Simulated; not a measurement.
**Molecular dynamics of Cs4PbCl6**

Input:

```yaml
accuracy: low
crystal:
  lattice:
    - [6.625649, 3.82532, 5.582301]
    - [-6.625649, 3.82532, 5.582301]
    - [0.0, -7.65064, 5.582301]
  atoms:
    - { symbol: Cs, position: [0.16267558, 0.2292574, 0.35736348] }
    - { symbol: Cs, position: [0.8156959, 0.76557689, 0.71868864] }
    - { symbol: Cs, position: [0.60627766, 0.26218413, 0.86354747] }
    - { symbol: Cs, position: [0.84971383, 0.60371285, 0.20090283] }
    - { symbol: Cs, position: [0.27267705, 0.8642757, 0.6318654] }
    - { symbol: Cs, position: [0.21858592, 0.32202482, 0.81508862] }
    - { symbol: Cs, position: [0.71084327, 0.11128955, 0.37589398] }
    - { symbol: Cs, position: [0.31575589, 0.78836442, 0.16063036] }
    - { symbol: Pb, position: [0.50379297, 0.52575567, 0.49931202] }
    - { symbol: Pb, position: [0.01209626, 0.00961071, -0.05310232] }
    - { symbol: Cl, position: [0.49600737, 0.39690969, 0.1746197] }
    - { symbol: Cl, position: [0.21863221, 0.58326717, 0.43853183] }
    - { symbol: Cl, position: [0.4384547, 0.16330393, 0.5648106] }
    - { symbol: Cl, position: [0.10418226, 0.69569095, 0.93589841] }
    - { symbol: Cl, position: [0.94141275, 0.09041263, 0.6755444] }
    - { symbol: Cl, position: [0.72670518, 0.95555458, 0.02075406] }
    - { symbol: Cl, position: [0.43938556, 0.6233752, 0.81770919] }
    - { symbol: Cl, position: [0.81437931, 0.45383514, 0.54451674] }
    - { symbol: Cl, position: [0.57628894, 0.78935913, 0.40891804] }
    - { symbol: Cl, position: [0.98411215, 0.28220687, 0.03695232] }
    - { symbol: Cl, position: [-0.0098526, 0.93019934, 0.31302228] }
    - { symbol: Cl, position: [0.35653455, 0.02905432, 0.91830293] }
basis:
  ecutwfc: 420.0
kpoints:
  mp_grid: { grid: [1, 1, 1] }
hamiltonian:
  xc: pbe
scf:
  occupations: { method: fermi_dirac, width: 0.05 }
  lower_state_search: "off"
md:
  timestep: 2
  n_steps: 400
  ensemble: nvt_nose_hoover
  temperature: 1170.0
  initial_velocities: maxwell_boltzmann
  seed: 989589
  nose_hoover: { tau: 200.0, chain_length: 5 }
```

Run as:

```bash
$ dft run input.yaml --threads 2 --pin off --max-ram 5120MiB --backend cpu --events-out ev --progress --plain --runs-dir out
```

It goes on from the last frame of an earlier run, with new velocities.

Output, in part (step lines):

```
md step     0: t =     0.00 fs  T =  1170.0 K  F+E_penalty+E_count = -82169.90486520 eV  E_kin = 3.175918 eV  conserved = -82166.72894702 eV  (8 SCF iters)
md step     1: t =     2.00 fs  T =  1163.3 K  F+E_penalty+E_count = -82169.88654779 eV  E_kin = 3.157636 eV  conserved = -82166.72891202 eV  (6 SCF iters)
md step     2: t =     4.00 fs  T =  1155.4 K  F+E_penalty+E_count = -82169.86510411 eV  E_kin = 3.136234 eV  conserved = -82166.72887473 eV  (6 SCF iters)
md step     3: t =     6.00 fs  T =  1146.5 K  F+E_penalty+E_count = -82169.84107888 eV  E_kin = 3.112258 eV  conserved = -82166.72883739 eV  (6 SCF iters)
md step     4: t =     8.00 fs  T =  1137.0 K  F+E_penalty+E_count = -82169.81503877 eV  E_kin = 3.086279 eV  conserved = -82166.72880110 eV  (6 SCF iters)
md step     5: t =    10.00 fs  T =  1126.9 K  F+E_penalty+E_count = -82169.78755477 eV  E_kin = 3.058872 eV  conserved = -82166.72876531 eV  (3 SCF iters)
md step     6: t =    12.00 fs  T =  1116.5 K  F+E_penalty+E_count = -82169.75918657 eV  E_kin = 3.030602 eV  conserved = -82166.72873104 eV  (2 SCF iters)
md step     7: t =    14.00 fs  T =  1105.9 K  F+E_penalty+E_count = -82169.73046875 eV  E_kin = 3.002005 eV  conserved = -82166.72870033 eV  (3 SCF iters)
[... lines left out ...]
md step   400: t =   800.00 fs  T =  1183.5 K  F+E_penalty+E_count = -82168.59570392 eV  E_kin = 3.212588 eV  conserved = -82166.72831052 eV  (7 SCF iters)
```

The steps, from the saved trajectory:

```tsv
time (fs)	T (K)	potential energy less start (eV)	conserved less start (meV/atom)
0.0	1170	0.000	0.00
26.0	1049	0.330	0.02
52.0	997	0.481	0.01
78.0	1085	0.267	0.02
104.0	1371	-0.473	-0.01
130.0	1298	-0.246	0.01
156.0	1140	0.196	0.02
182.0	1162	0.149	0.01
208.0	1138	0.234	0.01
234.0	1082	0.412	0.02
260.0	1069	0.485	0.01
286.0	1107	0.442	0.02
312.0	1292	0.032	0.00
338.0	1426	-0.205	0.01
364.0	1482	-0.214	0.02
390.0	1526	-0.191	0.00
416.0	1288	0.576	0.03
442.0	1219	0.869	0.02
468.0	1283	0.806	0.00
494.0	1221	1.083	0.05
520.0	1545	0.320	-0.02
546.0	1406	0.795	0.02
572.0	1263	1.244	0.03
598.0	1299	1.199	0.03
624.0	1387	1.001	0.02
650.0	1464	0.817	0.02
676.0	1514	0.671	0.02
702.0	1444	0.812	0.01
728.0	1068	1.756	0.02
754.0	891	2.183	0.03
780.0	1079	1.629	0.02
```

All steps were run. The conserved energy stayed within 0.062 meV per atom of its start (net change 0.029 meV per atom), so the integration is sound. The mean temperature of the second half is 10 % above the set value. A run of 0.8 ps of so small a system gives no equilibrium averages. Limits of this set-up: coarse k mesh, low accuracy level.

Mean squared displacements from the first frame to the last, about the centre of mass: Cs 3.67 Å², Pb 0.32 Å², Cl 1.98 Å².

Last frame:

```xyz
22
Lattice="6.6256 3.8253 5.5823 -6.6256 3.8253 5.5823 0.0000 -7.6506 5.5823" Properties=species:S:1:pos:R:3
Cs 0.339 -1.303 4.180
Cs 0.166 1.045 12.723
Cs 4.284 -0.204 9.750
Cs 0.201 4.207 8.423
Cs -2.917 -1.121 10.880
Cs -0.545 -4.052 8.693
Cs 2.779 1.430 5.830
Cs -3.387 0.814 6.709
Pb -0.060 -0.057 8.680
Pb -0.315 -0.162 -0.397
Cl -0.650 2.045 6.137
Cl -1.546 -1.894 6.821
Cl 1.992 -1.385 7.288
Cl -4.225 -4.889 9.745
Cl 7.348 -1.440 10.046
Cl -2.101 6.623 8.844
Cl 0.505 -2.202 10.782
Cl 1.791 1.598 9.493
Cl -2.402 1.997 9.948
Cl 3.580 4.608 6.839
Cl -7.571 0.657 6.952
Cl 2.025 -7.494 7.369
```

The run took 15 min on 2 threads of Arm Neoverse V1 (shared host), peak memory 0.8 GiB.
